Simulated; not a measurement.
# SiGeHO (doublet): one geometry, many settings at a displaced geometry (v1)

Aim: run SiGeHO (doublet) at one geometry under a spread of methods and options, and see what each costs and gives.

Method: the settings change from run to run; program: unnamed code, Gaussian basis.

23 further runs of the same task are left out: 1 for a known fault of the program, 7 that didn't finish, 15 set aside as unsound or not needed. Runs told in other sessions of the task aren't counted.

## 1. What is computed

The geometry is a PBE0/def2-TZVP stationary point (not a proven minimum) with its atoms shifted at random (size 0.040 Å). No spin-orbit coupling is included. The filled d shell of Ge may be among the frozen orbitals whatever the setting's name suggests.

4 atoms, charge 0, spin multiplicity 2.

Atoms are counted from 1 here; the program's logs count them from 0.

Bond lengths: Ge1–Si2 2.207 Å, Si2–O3 1.681 Å, O3–H4 0.898 Å. Angles: Ge1–Si2–O3 173.3°, Si2–O3–H4 119.8°.

## 2. HF (ROHF)/6-31G*

in.yaml

```yaml
crystal:
  periodic: [false, false, false]
  atoms:
    - {symbol: Ge, position_ang: [0.002343, -0.166032, 2.592293]}
    - {symbol: Si, position_ang: [0.001491, -0.279124, 0.387950]}
    - {symbol: O, position_ang: [0.049489, -0.175773, -1.289271]}
    - {symbol: H, position_ang: [-0.053323, 0.620929, -1.690971]}
basis:
  gaussian: {orbitals: "6-31G*"}
magnetization: {spin_polarized: false, initial_magnetization: 1}
hamiltonian: {xc: hf}
scf: {lower_state_search: off}
output: {forces: true, orbitals: {seedname: orbitals}}
```

Command:

```bash
> dft run in.yaml --threads 1 --pin off --events-out ev --progress --plain --max-ram 2393MiB
```

Standard output:

```text
Functional definition: HF
  name "HF"
  cite "Fock, Z. Phys. 61, 126 (1930) doi:10.1007/BF01340294"
  parent pbe
  exchange = exact_x
  correlation = 0
these checks for a lower state are left out or cut short: stability, starts, cluster_reference, orbital_swaps, neighbouring_geometries, increment
632 factors; integrals over basis functions are off by at most 1.2e-3 eV
mean field evaluation 1: about -66376.7206 eV, gradient 3.0e1 eV
mean field evaluation 2: about -66376.7433 eV, gradient 3.0e1 eV
mean field evaluation 4: about -66378.6205 eV, gradient 2.6e0 eV
mean field evaluation 8: about -66378.6669 eV, gradient 5.4e-1 eV
mean field evaluation 16: about -66378.6736 eV, gradient 2.0e-6 eV
mean field -66378.67359658 eV, -2439.3712615932 hartree, gradient 2.0e-6 eV, S^2 0.750000; 0 other end points of the search recorded, 0 dependent functions left out
the calculation of the forces begins
reference -66378.67359658 eV, -2439.3712615932 hartree; 28, 27 occupied and 43, 44 virtual orbitals, 632 factors
Total energy: -66378.67359658 eV, -2439.3712615932 hartree
Atom 0 at     0.002343    -0.166032     2.592293 Å, force    -0.016729     0.073070    -0.233837 eV/Å
Atom 1 at     0.001491    -0.279124     0.387950 Å, force     0.082375    -0.026792    -1.467558 eV/Å
Atom 2 at     0.049489    -0.175773    -1.289271 Å, force     0.342863    -3.275257     3.217378 eV/Å
Atom 3 at    -0.053323     0.620929    -1.690971 Å, force    -0.408509     3.228978    -1.515983 eV/Å
Dipole moment:    -0.048299     0.354894    -0.285615 e Å
Checks for a lower state left out: stability, starts, cluster_reference, orbital_swaps, neighbouring_geometries, increment
```

Run time: 1.5 s. Hardware: 1 thread of Arm Neoverse V1, shared host.

## 3. BCCD(T) on ROHF/6-31G

Edit in.yaml of step 2 so:

```diff
@@ -8,6 +8,6 @@
 basis:
-  gaussian: {orbitals: "6-31G*"}
+  gaussian: {orbitals: 6-31G, point_charges: [{charge: 1.00, position_ang: [3.038, 0.889, -0.547]}]}
 magnetization: {spin_polarized: false, initial_magnetization: 1}
-hamiltonian: {xc: hf}
-scf: {lower_state_search: off}
-output: {forces: true, orbitals: {seedname: orbitals}}
+correlation: {method: bccd_t, electrons: outside_noble_gas}
+accuracy: high
+output: {forces: true}
```

Same command.

Standard output, cut to the lines that bear on the results:

```text
Functional definition: HF
  name "HF"
  cite "Fock, Z. Phys. 61, 126 (1930) doi:10.1007/BF01340294"
  parent pbe
[...]
906 factors; integrals over basis functions are off by at most 4.9e-9 eV
[...]
mean field -66375.89391245 eV, -2439.2691100858 hartree, gradient 2.4e-8 eV, S^2 0.750000; 9 other end points of the search recorded, 0 dependent functions left out
[...]
determinant -66375.89391245 eV, -2439.2691100858 hartree, with singles and doubles -66382.31518336 eV, -2439.5050874390 hartree
determinant -66375.65619411 eV, -2439.2603740979 hartree, with singles and doubles -66382.16165090 eV, -2439.4994452253 hartree
determinant -66372.69247012 eV, -2439.1514592500 hartree, with singles and doubles -66379.74263394 eV, -2439.4105479916 hartree
determinant -66375.89391245 eV, -2439.2691100858 hartree, with singles and doubles -66382.31823179 eV, -2439.5051994668 hartree
[...]
20 core orbitals not correlated: weight in the atoms' cores, before any rotation towards them, 0.999 or more for the frozen orbitals, at most 0.000 for the correlated occupied ones
reference -66375.89391245 eV, -2439.2691100858 hartree; 8, 7 occupied and 25, 26 virtual orbitals, 906 factors
second order -5.93099286 eV of doubles, -0.01104816 eV of singles
cycle   1  -6.38961981 eV  change    3.5e-2 eV  update   1.7e-2
[...]
cycle  33  -6.39387405 eV  change  -8.8e-12 eV  update  9.6e-10
perturbative correction -0.23895820 eV, -0.0087815520 hartree
[...]
Total energy: -66382.52674470 eV, -2439.5128621752 hartree
Atom 0 at     0.002343    -0.166032     2.592293 Å, force     0.000084     0.128753     1.861033 eV/Å
Atom 1 at     0.001491    -0.279124     0.387950 Å, force     0.404867    -0.448732     0.082411 eV/Å
Atom 2 at     0.049489    -0.175773    -1.289271 Å, force     0.817698    -3.600552     0.761706 eV/Å
Atom 3 at    -0.053323     0.620929    -1.690971 Å, force    -0.853449     4.155799    -2.886864 eV/Å
Dipole moment:    -0.447763     0.217527     0.412829 e Å
```

Wall time 36 s (1 thread of Arm Neoverse V1, shared host); peak memory 0.25 GiB.

From the report: correlation -6.6328 eV; largest double amplitude 0.09.

## 4. CCSD on ROHF/cc-pVDZ

Edit in.yaml of step 3 so:

```diff
@@ -8,6 +8,6 @@
 basis:
-  gaussian: {orbitals: 6-31G, point_charges: [{charge: 1.00, position_ang: [3.038, 0.889, -0.547]}]}
+  gaussian: {orbitals: cc-pVDZ}
 magnetization: {spin_polarized: false, initial_magnetization: 1}
-correlation: {method: bccd_t, electrons: outside_noble_gas}
-accuracy: high
+hamiltonian: {pseudopotentials: {relativity: none}}
+correlation: {method: ccsd, electrons: outside_noble_gas}
 output: {forces: true}
```

Same command.

Standard output, cut to the lines that bear on the results:

```text
Functional definition: HF
  name "HF"
  cite "Fock, Z. Phys. 61, 126 (1930) doi:10.1007/BF01340294"
  parent pbe
[...]
685 factors; integrals over basis functions are off by at most 1.2e-3 eV
[...]
mean field -66386.36057783 eV, -2439.6537529438 hartree, gradient 2.1e-6 eV, S^2 0.750000; 7 other end points of the search recorded, 0 dependent functions left out
[...]
determinant -66386.36057783 eV, -2439.6537529438 hartree, with singles and doubles -66396.40133569 eV, -2440.0227439892 hartree
determinant -66386.22530622 eV, -2439.6487818040 hartree, with singles and doubles -66396.23400324 eV, -2440.0165946353 hartree
determinant -66383.82165131 eV, -2439.5604491153 hartree, with singles and doubles -66393.79480355 eV, -2439.9269556999 hartree
determinant -66386.36057783 eV, -2439.6537529438 hartree, with singles and doubles -66396.40168983 eV, -2440.0227570037 hartree
[...]
20 core orbitals not correlated: weight in the atoms' cores, before any rotation towards them, 1.000 or more for the frozen orbitals, at most 0.000 for the correlated occupied ones
reference -66386.36057783 eV, -2439.6537529438 hartree; 8, 7 occupied and 36, 37 virtual orbitals, 685 factors
second order -9.31388058 eV of doubles, -0.03431338 eV of singles
cycle   1  -10.04111328 eV  change   -1.3e-6 eV  update   4.4e-6
[...]
cycle   7  -10.04111545 eV  change   -4.5e-9 eV  update   4.8e-8
[...]
Total energy: -66396.40169328 eV, -2440.0227571306 hartree
Atom 0 at     0.002343    -0.166032     2.592293 Å, force    -0.008588     0.038451     0.544542 eV/Å
Atom 1 at     0.001491    -0.279124     0.387950 Å, force     0.011499     0.066819    -0.758964 eV/Å
Atom 2 at     0.049489    -0.175773    -1.289271 Å, force     0.536385    -4.247881     2.080255 eV/Å
Atom 3 at    -0.053323     0.620929    -1.690971 Å, force    -0.539296     4.142611    -1.865833 eV/Å
Dipole moment:    -0.042048     0.315954    -0.275075 e Å
```

Run time: 33 s. Hardware: 1 thread of Arm Neoverse V1, shared host.

From the report: correlation -10.0411 eV; T1 0.022; largest double amplitude 0.09.

## 5. CCSDT/6-31G

Edit in.yaml of step 4 so:

```diff
@@ -8,6 +8,5 @@
 basis:
-  gaussian: {orbitals: cc-pVDZ}
+  gaussian: {orbitals: 6-31G}
 magnetization: {spin_polarized: false, initial_magnetization: 1}
-hamiltonian: {pseudopotentials: {relativity: none}}
-correlation: {method: ccsd, electrons: outside_noble_gas}
-output: {forces: true}
+hamiltonian: {xc: {name: PBE}}
+correlation: {method: ccsdt, electrons: outside_noble_gas}
```

The command is unchanged.

Standard output, cut to the lines that bear on the results:

```text
Functional definition: PBE
  name "PBE"
  cite "Perdew, Burke & Ernzerhof, Phys. Rev. Lett. 77, 3865 (1996) doi:10.1103/PhysRevLett.77.3865"
  parent pbe
[...]
887 factors; integrals over basis functions are off by at most 7.4e-8 eV
[...]
mean field -66431.24820087 eV, -2441.3033426647 hartree, gradient 1.4e-6 eV, S^2 0.750000; 5 other end points of the search recorded, 0 dependent functions left out
[...]
20 core orbitals not correlated: weight in the atoms' cores, before any rotation towards them, 0.998 or more for the frozen orbitals, at most 0.000 for the correlated occupied ones
reference -66374.72579911 eV, -2439.2261827121 hartree; 8, 7 occupied and 25, 26 virtual orbitals, 887 factors
second order -6.74619529 eV of doubles, -0.57691757 eV of singles
cycle   1  -6.58699121 eV  change    7.0e-1 eV  update   1.5e-1
[...]
cycle  29  -7.38033678 eV  change    1.0e-6 eV  update   1.9e-6
Total energy: -66382.10613588 eV, -2439.4974050861 hartree
```

Wall time 48 s (1 thread of Arm Neoverse V1, shared host); peak memory 0.34 GiB.

From the report: correlation -7.3803 eV; T1 0.023; largest double amplitude 0.12. The orbitals are Kohn-Sham ones, so correlation energy and T1 don't compare with those on Hartree-Fock orbitals.

## 6. All runs side by side

| level | correlated | functions | energy (eV) | time |
| --- | --- | --- | --- | --- |
| HF (ROHF)/6-31G* |  | 71 | -66378.6736 | 1.5 s |
| BCCD(T) on ROHF/6-31G (beside a point charge) | outside noble gas | 53 | -66382.5267 | 36 s |
| CCSD on ROHF/cc-pVDZ | outside noble gas | 64 | -66396.4017 | 33 s |
| CCSDT/6-31G (on PBE orbitals) | outside noble gas | 53 | -66382.1061 | 48 s |

## 7. Results

| quantity | value |
| --- | --- |
| runs | 4 |
| quickest | HF (ROHF)/6-31G*, 1.5 s |
| slowest | CCSDT/6-31G (on PBE orbitals), 48 s |

Total energies in different bases, with other cores or another treatment of relativity can't be set against each other. «valence» and «outside noble gas» are the program's key words; the logs give how many orbitals each freezes, and for Ga to Kr the 3d shell needn't follow the word's plain sense. CCSDT/6-31G (on PBE orbitals) took 32 times as long as HF (ROHF)/6-31G*; the jobs differ in more than the method.
